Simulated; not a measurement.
**AlGeH₅ (singlet): correlated methods under varied settings at distance Ge1–Al2 = 4.687 Å**

Aim: run AlGeH₅ (singlet) at one geometry under a spread of methods and options, and see what each costs and gives.

The runs use an electronic-structure code, Gaussian basis; the settings change from run to run.

19 further runs of the same task are left out: 2 for a mislabelled method, 11 that didn't finish, 6 set aside as unsound or not needed.

### 1 The geometry

The geometry derives from a PBE0/def2-TZVP stationary point (not a proven minimum). One bond is set to the value named and the two fragments are kept rigid. No spin-orbit coupling is included. The filled d shell of Ge may be among the frozen orbitals whatever the setting's name suggests; the logs give the count.

7 atoms, charge 0, spin multiplicity 1.

Atoms are counted from 1 here; the program's logs count them from 0.

Bond lengths: Ge1–H3 1.541 Å, Ge1–H4 1.543 Å, Ge1–H5 1.543 Å, Al2–H6 1.588 Å, Al2–H7 1.588 Å. Angles: H3–Ge1–H4 106.9°, H3–Ge1–H5 106.9°, H4–Ge1–H5 106.0°, H6–Al2–H7 119.3°.

### 2 BCCD(T) on RHF/6-31G*

in.yaml

```yaml
crystal:
  periodic: [false, false, false]
  atoms:
    - {symbol: Ge, position_ang: [0.000000, 0.000868, 1.297209]}
    - {symbol: Al, position_ang: [0.000000, 0.001106, -3.389791]}
    - {symbol: H, position_ang: [0.000000, 1.408994, 1.922143]}
    - {symbol: H, position_ang: [1.232737, -0.738782, 1.858280]}
    - {symbol: H, position_ang: [-1.232737, -0.738782, 1.858280]}
    - {symbol: H, position_ang: [0.000000, 1.358256, -4.213820]}
    - {symbol: H, position_ang: [0.000000, -1.381833, -4.170549]}
basis:
  gaussian: {orbitals: "6-31G*", fitting: {mean_field: def2-universal-jkfit}}
magnetization: {spin_polarized: false}
correlation: {method: bccd_t, electrons: outside_noble_gas}
scf: {omitted_lower_state_checks: [cluster_reference]}
output: {forces: true}
```

Started as:

```bash
$ dft run in.yaml --threads 1 --pin off --events-out ev --progress --plain --max-ram 2393MiB
```

Standard output:

```text
Functional definition: HF
  name "HF"
  cite "Fock, Z. Phys. 61, 126 (1930) doi:10.1007/BF01340294"
  parent pbe
  exchange = exact_x
  correlation = 0
these checks for a lower state are left out or cut short: cluster_reference
484 factors; integrals over basis functions are off by at most 1.0e-1 eV
mean field evaluation 1: about -63120.7625 eV, gradient 1.4e1 eV
mean field evaluation 2: about -63122.3392 eV, gradient 1.1e1 eV
mean field evaluation 4: about -63122.8580 eV, gradient 1.2e0 eV
mean field evaluation 8: about -63122.8673 eV, gradient 5.5e-7 eV
mean field -63122.86731613 eV, -2319.7225876516 hartree, gradient 5.5e-7 eV, S^2 0.000000; 0 other end points of the search recorded, 0 dependent functions left out; unrestricted orbitals would lower it
19 core orbitals not correlated: weight in the atoms' cores, before any rotation towards them, 1.000 or more for the frozen orbitals, at most 0.000 for the correlated occupied ones
reference -63122.86731613 eV, -2319.7225876516 hartree; 6, 6 occupied and 39, 39 virtual orbitals, 484 factors
second order -3.99631560 eV of doubles, -0.00000000 eV of singles
cycle   1  -4.66945475 eV  change    -1.0e0 eV  update   1.3e-1
cycle   2  -5.05207326 eV  change   -3.8e-1 eV  update   8.0e-2
cycle   3  -5.22487896 eV  change   -1.7e-1 eV  update   5.3e-2
cycle   4  -5.49399343 eV  change   -2.7e-1 eV  update   3.6e-2
cycle   5  -5.46380713 eV  change    3.0e-2 eV  update   5.4e-3
cycle   6  -5.46389653 eV  change   -8.9e-5 eV  update   2.5e-3
cycle   7  -5.47083430 eV  change   -6.9e-3 eV  update   8.9e-4
cycle   8  -5.46793947 eV  change    2.9e-3 eV  update   6.4e-4
cycle   9  -5.46716140 eV  change    7.8e-4 eV  update   1.4e-4
cycle  10  -5.46730552 eV  change   -1.4e-4 eV  update   6.4e-5
cycle  11  -5.46743744 eV  change   -1.3e-4 eV  update   2.6e-5
cycle  12  -5.46740129 eV  change    3.6e-5 eV  update   7.6e-6
cycle  13  -5.46740605 eV  change   -4.8e-6 eV  update   2.2e-6
cycle  14  -5.46740408 eV  change    2.0e-6 eV  update   8.0e-7
cycle  15  -5.46740559 eV  change   -1.5e-6 eV  update   6.3e-7
perturbative correction -0.34296923 eV, -0.0126038868 hartree
WARN: these amplitudes may be one of several solutions (largest doubles amplitude 0.48, level shift 1.66 eV)
the calculation of the forces begins
Total energy: -63128.67769095 eV, -2319.9361149880 hartree
Atom 0 at     0.000000     0.000868     1.297209 Å, force    -0.000000    -0.076394    -0.047930 eV/Å
Atom 1 at     0.000000     0.001106    -3.389791 Å, force     0.000000    -0.000561     0.590226 eV/Å
Atom 2 at     0.000000     1.408994     1.922143 Å, force     0.000000     0.441701    -0.067376 eV/Å
Atom 3 at     1.232737    -0.738782     1.858280 Å, force     0.363730    -0.183033    -0.107138 eV/Å
Atom 4 at    -1.232737    -0.738782     1.858280 Å, force    -0.363730    -0.183033    -0.107138 eV/Å
Atom 5 at     0.000000     1.358256    -4.213820 Å, force    -0.000000     0.245517    -0.134564 eV/Å
Atom 6 at     0.000000    -1.381833    -4.170549 Å, force    -0.000000    -0.244197    -0.126079 eV/Å
Dipole moment:    -0.000000     0.005518    -0.050077 e Å
Checks for a lower state left out: cluster_reference
```

It took 1.3 s on 1 thread of AMD EPYC 9R45, shared host.

From the report: correlation -5.8104 eV; largest double amplitude 0.48. The report flags that the cluster equations may have other roots.

### 3 MP2 on RHF/cc-pVDZ

Edit in.yaml of step 2 so:

```diff
@@ -11,6 +11,4 @@
 basis:
-  gaussian: {orbitals: "6-31G*", fitting: {mean_field: def2-universal-jkfit}}
+  gaussian: {orbitals: cc-pVDZ}
 magnetization: {spin_polarized: false}
-correlation: {method: bccd_t, electrons: outside_noble_gas}
-scf: {omitted_lower_state_checks: [cluster_reference]}
-output: {forces: true}
+correlation: {method: mp2, electrons: outside_noble_gas}
```

Launched as before.

Standard output:

```text
Functional definition: HF
  name "HF"
  cite "Fock, Z. Phys. 61, 126 (1930) doi:10.1007/BF01340294"
  parent pbe
  exchange = exact_x
  correlation = 0
721 factors; integrals over basis functions are off by at most 1.1e-3 eV
mean field evaluation 1: about -63128.1515 eV, gradient 1.4e1 eV
mean field evaluation 2: about -63128.1535 eV, gradient 1.4e1 eV
mean field evaluation 4: about -63130.3459 eV, gradient 2.3e0 eV
mean field evaluation 8: about -63130.4027 eV, gradient 1.0e-4 eV
mean field -63130.40272196 eV, -2319.9995087082 hartree, gradient 1.6e-6 eV, S^2 0.000000; 0 other end points of the search recorded, 0 dependent functions left out; unrestricted orbitals would lower it
mean field evaluation 16: about -63131.9967 eV, gradient 2.3e0 eV
unrestricted determinant -63132.04237227 eV, -2320.0597647455 hartree, S^2 0.9573
19 core orbitals not correlated: weight in the atoms' cores, before any rotation towards them, 0.999 or more for the frozen orbitals, at most 0.000 for the correlated occupied ones
reference -63130.40272196 eV, -2319.9995087082 hartree; 6, 6 occupied and 45, 45 virtual orbitals, 721 factors
second order -5.05421579 eV of doubles, -0.00000000 eV of singles
Total energy: -63135.45693775 eV, -2320.1852477127 hartree
```

Run time: 0.72 s. Hardware: 1 thread of AMD EPYC 9R45, shared host.

### 4 BCCD(T) on RHF/cc-pVDZ

Edit in.yaml of step 3 so:

```diff
@@ -13,2 +13,4 @@
 magnetization: {spin_polarized: false}
-correlation: {method: mp2, electrons: outside_noble_gas}
+correlation: {method: bccd_t, electrons: outside_noble_gas}
+scf: {lower_state_search: off}
+output: {forces: true}
```

Same command.

Standard output:

```text
Functional definition: HF
  name "HF"
  cite "Fock, Z. Phys. 61, 126 (1930) doi:10.1007/BF01340294"
  parent pbe
  exchange = exact_x
  correlation = 0
these checks for a lower state are left out or cut short: starts, cluster_reference, orbital_swaps, neighbouring_geometries, increment
721 factors; integrals over basis functions are off by at most 1.1e-3 eV
mean field evaluation 1: about -63128.1515 eV, gradient 1.4e1 eV
mean field evaluation 2: about -63128.1535 eV, gradient 1.4e1 eV
mean field evaluation 4: about -63130.3459 eV, gradient 2.3e0 eV
mean field evaluation 8: about -63130.4027 eV, gradient 1.0e-4 eV
mean field -63130.40272196 eV, -2319.9995087082 hartree, gradient 1.6e-6 eV, S^2 0.000000; 0 other end points of the search recorded, 0 dependent functions left out; unrestricted orbitals would lower it
19 core orbitals not correlated: weight in the atoms' cores, before any rotation towards them, 0.999 or more for the frozen orbitals, at most 0.000 for the correlated occupied ones
reference -63130.40272196 eV, -2319.9995087082 hartree; 6, 6 occupied and 45, 45 virtual orbitals, 721 factors
second order -5.05421579 eV of doubles, -0.00000000 eV of singles
cycle   1  -5.84960698 eV  change    -1.2e0 eV  update   1.3e-1
cycle   2  -6.25710638 eV  change   -4.1e-1 eV  update   7.6e-2
cycle   3  -6.42989386 eV  change   -1.7e-1 eV  update   5.0e-2
cycle   4  -6.68798911 eV  change   -2.6e-1 eV  update   3.4e-2
cycle   5  -6.65990695 eV  change    2.8e-2 eV  update   4.7e-3
cycle   6  -6.65615155 eV  change    3.8e-3 eV  update   2.1e-3
cycle   7  -6.66285935 eV  change   -6.7e-3 eV  update   8.6e-4
cycle   8  -6.66045058 eV  change    2.4e-3 eV  update   5.6e-4
cycle   9  -6.65972404 eV  change    7.3e-4 eV  update   1.3e-4
cycle  10  -6.65987679 eV  change   -1.5e-4 eV  update   6.1e-5
cycle  11  -6.65998782 eV  change   -1.1e-4 eV  update   2.3e-5
cycle  12  -6.65995653 eV  change    3.1e-5 eV  update   6.9e-6
cycle  13  -6.65996095 eV  change   -4.4e-6 eV  update   2.0e-6
cycle  14  -6.65995984 eV  change    1.1e-6 eV  update   7.8e-7
perturbative correction -0.36774449 eV, -0.0135143608 hartree
WARN: these amplitudes may be one of several solutions (largest doubles amplitude 0.47, level shift 1.74 eV)
the calculation of the forces begins
Total energy: -63137.43042630 eV, -2320.2577720789 hartree
Atom 0 at     0.000000     0.000868     1.297209 Å, force     0.000000    -0.086557     0.185292 eV/Å
Atom 1 at     0.000000     0.001106    -3.389791 Å, force    -0.000000    -0.002799     0.447008 eV/Å
Atom 2 at     0.000000     1.408994     1.922143 Å, force     0.000000     0.256201    -0.155758 eV/Å
Atom 3 at     1.232737    -0.738782     1.858280 Å, force     0.202205    -0.085218    -0.187076 eV/Å
Atom 4 at    -1.232737    -0.738782     1.858280 Å, force    -0.202205    -0.085218    -0.187076 eV/Å
Atom 5 at     0.000000     1.358256    -4.213820 Å, force     0.000000     0.140759    -0.053727 eV/Å
Atom 6 at     0.000000    -1.381833    -4.170549 Å, force     0.000000    -0.137169    -0.048663 eV/Å
Dipole moment:    -0.000000     0.007629    -0.065469 e Å
Checks for a lower state left out: starts, cluster_reference, orbital_swaps, neighbouring_geometries, increment
```

It took 2.4 s on 1 thread of AMD EPYC 9R45, shared host.

From the report: correlation -7.0277 eV; largest double amplitude 0.47. The report flags that the cluster equations may have other roots.

### 5 BCCD(T)/def2-mTZVP

Edit in.yaml of step 4 so:

```diff
@@ -11,6 +11,5 @@
 basis:
-  gaussian: {orbitals: cc-pVDZ}
+  gaussian: {orbitals: def2-mTZVP}
 magnetization: {spin_polarized: false}
+hamiltonian: {xc: {name: PBE0}}
 correlation: {method: bccd_t, electrons: outside_noble_gas}
-scf: {lower_state_search: off}
-output: {forces: true}
```

The command is unchanged.

Standard output:

```text
Functional definition: PBE0
  name "PBE0"
  cite "Adamo & Barone, J. Chem. Phys. 110, 6158 (1999) doi:10.1063/1.478522"
  cite "Perdew, Burke & Ernzerhof, Phys. Rev. Lett. 77, 3865 (1996) doi:10.1103/PhysRevLett.77.3865"
  parent pbe
  parameter a = 0.25
  parameter kappa = 0.804
  parameter beta = 0.06672455060314922
  exchange = (1 - a)*pbe_x(kappa = kappa, mu = beta*pi^2/3) + a*exact_x
  correlation = pbe_c(beta = beta)
715 factors; integrals over basis functions are off by at most 5.6e-4 eV
mean field evaluation 1: about -63178.6793 eV, gradient 2.0e1 eV
mean field evaluation 2: about -63178.7267 eV, gradient 2.0e1 eV
mean field evaluation 4: about -63180.8788 eV, gradient 1.3e1 eV
mean field evaluation 8: about -63182.1418 eV, gradient 1.8e-1 eV
mean field evaluation 16: about -63182.1418 eV, gradient 1.2e-5 eV
mean field evaluation 32: about -63113.8038 eV, gradient 5.5e1 eV
mean field -63182.14180366 eV, -2321.9008848905 hartree, gradient 2.8e-6 eV, S^2 0.000000; 1 other end points of the search recorded, 0 dependent functions left out; unrestricted orbitals would lower it
unrestricted determinant -63132.68313398 eV, -2320.0833123043 hartree, S^2 0.9560
19 core orbitals not correlated: weight in the atoms' cores, before any rotation towards them, 0.999 or more for the frozen orbitals, at most 0.000 for the correlated occupied ones
reference -63130.44349879 eV, -2320.0010072292 hartree; 6, 6 occupied and 48, 48 virtual orbitals, 715 factors
second order -4.43766122 eV of doubles, -0.29873300 eV of singles
cycle   1  -5.05906128 eV  change   -9.4e-1 eV  update   1.2e-1
cycle   2  -5.43368596 eV  change   -3.7e-1 eV  update   7.4e-2
cycle   3  -5.60884507 eV  change   -1.8e-1 eV  update   5.0e-2
cycle   4  -5.90934735 eV  change   -3.0e-1 eV  update   3.5e-2
cycle   5  -5.87393165 eV  change    3.5e-2 eV  update   6.0e-3
cycle   6  -5.86960270 eV  change    4.3e-3 eV  update   4.1e-3
cycle   7  -5.87984285 eV  change   -1.0e-2 eV  update   1.4e-3
cycle   8  -5.87627633 eV  change    3.6e-3 eV  update   6.8e-4
cycle   9  -5.87554752 eV  change    7.3e-4 eV  update   1.3e-4
cycle  10  -5.87608699 eV  change   -5.4e-4 eV  update   9.3e-5
cycle  11  -5.87606466 eV  change    2.2e-5 eV  update   1.8e-5
cycle  12  -5.87604746 eV  change    1.7e-5 eV  update   6.7e-6
cycle  13  -5.87604671 eV  change    7.5e-7 eV  update   2.4e-6
cycle  14  -5.87604956 eV  change   -2.8e-6 eV  update   1.5e-6
perturbative correction -0.35001673 eV, -0.0128628776 hartree
WARN: these amplitudes may be one of several solutions (largest doubles amplitude 0.48, level shift 2.55 eV)
Total energy: -63136.66956508 eV, -2320.2298109452 hartree
```

Wall time 2.3 s (1 thread of AMD EPYC 9R45, shared host).

From the report: correlation -6.2261 eV; largest double amplitude 0.48. The report flags that the cluster equations may have other roots.

### 6 BCCD(T)/cc-pVDZ

Edit in.yaml of step 5 so:

```diff
@@ -11,3 +11,3 @@
 basis:
-  gaussian: {orbitals: def2-mTZVP}
+  gaussian: {orbitals: cc-pVDZ}
 magnetization: {spin_polarized: false}
```

The command is unchanged.

Standard output:

```text
Functional definition: PBE0
  name "PBE0"
  cite "Adamo & Barone, J. Chem. Phys. 110, 6158 (1999) doi:10.1063/1.478522"
  cite "Perdew, Burke & Ernzerhof, Phys. Rev. Lett. 77, 3865 (1996) doi:10.1103/PhysRevLett.77.3865"
  parent pbe
  parameter a = 0.25
  parameter kappa = 0.804
  parameter beta = 0.06672455060314922
  exchange = (1 - a)*pbe_x(kappa = kappa, mu = beta*pi^2/3) + a*exact_x
  correlation = pbe_c(beta = beta)
721 factors; integrals over basis functions are off by at most 1.1e-3 eV
mean field evaluation 1: about -63177.9132 eV, gradient 1.7e1 eV
mean field evaluation 2: about -63177.9534 eV, gradient 1.7e1 eV
mean field evaluation 4: about -63175.5455 eV, gradient 2.3e1 eV
mean field evaluation 8: about -63181.3120 eV, gradient 6.1e-1 eV
mean field evaluation 16: about -63181.3151 eV, gradient 1.5e-3 eV
mean field evaluation 32: about -63158.6617 eV, gradient 2.3e1 eV
mean field -63181.31508489 eV, -2321.8705035361 hartree, gradient 4.9e-6 eV, S^2 0.000000; 1 other end points of the search recorded, 0 dependent functions left out; unrestricted orbitals would lower it
unrestricted determinant -63132.04237227 eV, -2320.0597647456 hartree, S^2 0.9573
19 core orbitals not correlated: weight in the atoms' cores, before any rotation towards them, 0.999 or more for the frozen orbitals, at most 0.000 for the correlated occupied ones
reference -63129.86263908 eV, -2319.9796610286 hartree; 6, 6 occupied and 45, 45 virtual orbitals, 721 factors
second order -5.39405455 eV of doubles, -0.27601890 eV of singles
cycle   1  -6.19024836 eV  change    -1.2e0 eV  update   1.2e-1
cycle   2  -6.59773253 eV  change   -4.1e-1 eV  update   7.2e-2
cycle   3  -7.07009857 eV  change   -4.7e-1 eV  update   4.9e-2
cycle   4  -7.01534452 eV  change    5.5e-2 eV  update   1.2e-2
cycle   5  -7.02995402 eV  change   -1.5e-2 eV  update   3.8e-3
cycle   6  -7.03173410 eV  change   -1.8e-3 eV  update   1.4e-3
cycle   7  -7.02919851 eV  change    2.5e-3 eV  update   6.4e-4
cycle   8  -7.02898816 eV  change    2.1e-4 eV  update   2.1e-4
cycle   9  -7.02960226 eV  change   -6.1e-4 eV  update   9.3e-5
cycle  10  -7.02940432 eV  change    2.0e-4 eV  update   4.0e-5
cycle  11  -7.02939135 eV  change    1.3e-5 eV  update   1.0e-5
cycle  12  -7.02939068 eV  change    6.7e-7 eV  update   4.1e-6
cycle  13  -7.02939281 eV  change   -2.1e-6 eV  update   1.7e-6
perturbative correction -0.37140873 eV, -0.0136490191 hartree
WARN: these amplitudes may be one of several solutions (largest doubles amplitude 0.47, level shift 2.53 eV)
Total energy: -63137.26344062 eV, -2320.2516354686 hartree
```

It took 2.3 s on 1 thread of AMD EPYC 9R45, shared host.

From the report: correlation -7.4008 eV; largest double amplitude 0.47. The report flags that the cluster equations may have other roots.

### 7 MP2 on RHF/cc-pVDZ

Edit in.yaml of step 6 so:

```diff
@@ -13,3 +13,3 @@
 magnetization: {spin_polarized: false}
-hamiltonian: {xc: {name: PBE0}}
-correlation: {method: bccd_t, electrons: outside_noble_gas}
+correlation: {method: mp2, electrons: valence}
+output: {forces: true}
```

The command is unchanged.

Standard output:

```text
Functional definition: HF
  name "HF"
  cite "Fock, Z. Phys. 61, 126 (1930) doi:10.1007/BF01340294"
  parent pbe
  exchange = exact_x
  correlation = 0
721 factors; integrals over basis functions are off by at most 1.1e-3 eV
mean field evaluation 1: about -63128.1515 eV, gradient 1.4e1 eV
mean field evaluation 2: about -63128.1535 eV, gradient 1.4e1 eV
mean field evaluation 4: about -63130.3459 eV, gradient 2.3e0 eV
mean field evaluation 8: about -63130.4027 eV, gradient 1.0e-4 eV
mean field -63130.40272196 eV, -2319.9995087082 hartree, gradient 1.6e-6 eV, S^2 0.000000; 0 other end points of the search recorded, 0 dependent functions left out; unrestricted orbitals would lower it
mean field evaluation 16: about -63131.9967 eV, gradient 2.3e0 eV
unrestricted determinant -63132.04237227 eV, -2320.0597647455 hartree, S^2 0.9573
14 core orbitals not correlated: weight in the atoms' cores, before any rotation towards them, 1.000 or more for the frozen orbitals, at most 0.000 for the correlated occupied ones
reference -63130.40272196 eV, -2319.9995087082 hartree; 11, 11 occupied and 45, 45 virtual orbitals, 721 factors
second order -5.58165706 eV of doubles, -0.00000000 eV of singles
the calculation of the forces begins
Total energy: -63135.98437902 eV, -2320.2046308218 hartree
Atom 0 at     0.000000     0.000868     1.297209 Å, force     0.000000    -0.095951    -0.246559 eV/Å
Atom 1 at     0.000000     0.001106    -3.389791 Å, force    -0.000000    -0.008345     0.654017 eV/Å
Atom 2 at     0.000000     1.408994     1.922143 Å, force    -0.000000     0.107606    -0.201195 eV/Å
Atom 3 at     1.232737    -0.738782     1.858280 Å, force     0.072101    -0.006973    -0.218381 eV/Å
Atom 4 at    -1.232737    -0.738782     1.858280 Å, force    -0.072101    -0.006973    -0.218381 eV/Å
Atom 5 at     0.000000     1.358256    -4.213820 Å, force     0.000000     0.092513     0.115029 eV/Å
Atom 6 at     0.000000    -1.381833    -4.170549 Å, force     0.000000    -0.081877     0.115471 eV/Å
Dipole moment:    -0.000000     0.007327    -0.393696 e Å
```

It took 1.1 s on 1 thread of AMD EPYC 9R45, shared host.

### 8 MP2 on RHF/cc-pVDZ

Edit in.yaml of step 7 so:

```diff
@@ -13,3 +13,3 @@
 magnetization: {spin_polarized: false}
-correlation: {method: mp2, electrons: valence}
-output: {forces: true}
+correlation: {method: mp2, electrons: all}
+accuracy: high
```

Launched as before.

Standard output:

```text
Functional definition: HF
  name "HF"
  cite "Fock, Z. Phys. 61, 126 (1930) doi:10.1007/BF01340294"
  parent pbe
  exchange = exact_x
  correlation = 0
1494 factors; integrals over basis functions are off by at most 4.4e-9 eV
mean field evaluation 1: about -63128.1451 eV, gradient 1.4e1 eV
mean field evaluation 2: about -63128.1531 eV, gradient 1.4e1 eV
mean field evaluation 4: about -63130.3463 eV, gradient 2.3e0 eV
mean field evaluation 8: about -63130.4028 eV, gradient 1.1e-4 eV
mean field -63130.40282386 eV, -2319.9995124531 hartree, gradient 2.0e-8 eV, S^2 0.000000; 0 other end points of the search recorded, 0 dependent functions left out; unrestricted orbitals would lower it
mean field evaluation 16: about -63130.4887 eV, gradient 2.3e1 eV
unrestricted determinant -63132.04250157 eV, -2320.0597694974 hartree, S^2 0.9573
reference -63130.40282386 eV, -2319.9995124531 hartree; 25, 25 occupied and 45, 45 virtual orbitals, 1494 factors
second order -5.98749481 eV of doubles, -0.00000000 eV of singles
Total energy: -63136.39031867 eV, -2320.2195488287 hartree
```

It took 1.4 s on 1 thread of AMD EPYC 9R45, shared host.

[end of part 1 of 2]
